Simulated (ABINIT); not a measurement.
ZrB: band structure with PBEsol

ZrB:

```
Zr B
1.0
     0.00000    2.32500    2.32500
     2.32500    0.00000    2.32500
     2.32500    2.32500    0.00000
Zr B
1 1
Direct
  0.00000 0.00000 0.00000
  0.50000 0.50000 0.50000
```

```yaml
Program: ABINIT 10.8.3 (patched build)
Task: band structure
Functional: PBEsol
Potentials_or_basis: PseudoDojo NC SR PBEsol v0.4.1 standard
Cutoff: 1034 eV
k_mesh: 10 × 10 × 10
Occupations: fermi-dirac, width 0.05 eV
Spin: no spin polarisation
```

The pressure is 29.3 GPa, the band gap on the k mesh is none (metal or under the smearing width) and the valence electrons inside the program's atomic spheres are Zr 8.49; B 2.55.

Levels at the corners of the path, in eV from the Fermi level:
| point | band 4 | band 5 | band 6 | band 7 | band 8 | band 9 | band 10 | band 11 | band 12 | band 13 |
| --- | --- | --- | --- | --- | --- | --- | --- | --- | --- | --- |
| Γ | -24.44 | -8.32 | 1.90 | 1.90 | 1.90 | 3.71 | 3.71 | 3.87 | 3.87 | 3.87 |
| X | -24.77 | -6.46 | -1.15 | -0.28 | 2.58 | 2.58 | 5.50 | 6.94 | 6.94 | 10.67 |
| W | -24.79 | -5.45 | -0.97 | -0.97 | -0.96 | 5.22 | 5.22 | 6.95 | 8.36 | 10.18 |
| K | -24.69 | -5.63 | -1.75 | -0.71 | 0.30 | 3.22 | 6.05 | 7.30 | 9.29 | 10.06 |
| Γ | -24.44 | -8.32 | 1.90 | 1.90 | 1.90 | 3.71 | 3.71 | 3.87 | 3.87 | 3.87 |
| L | -24.53 | -4.21 | -3.54 | -1.41 | -1.41 | 5.77 | 5.77 | 7.37 | 8.30 | 13.44 |
| U | -24.69 | -5.63 | -1.75 | -0.71 | 0.30 | 3.22 | 6.05 | 7.30 | 9.29 | 10.06 |
| W | -24.79 | -5.45 | -0.97 | -0.97 | -0.96 | 5.22 | 5.22 | 6.95 | 8.36 | 10.18 |
| L | -24.53 | -4.21 | -3.54 | -1.41 | -1.41 | 5.77 | 5.77 | 7.37 | 8.30 | 13.44 |
| K | -24.69 | -5.63 | -1.75 | -0.71 | 0.30 | 3.22 | 6.05 | 7.30 | 9.29 | 10.06 |

Run time: 79 s on 1 thread of Arm Neoverse V1, with other jobs on the host, peak memory 0.12 GiB.

Caveat: the pressure on the cell as given is tens of GPa.
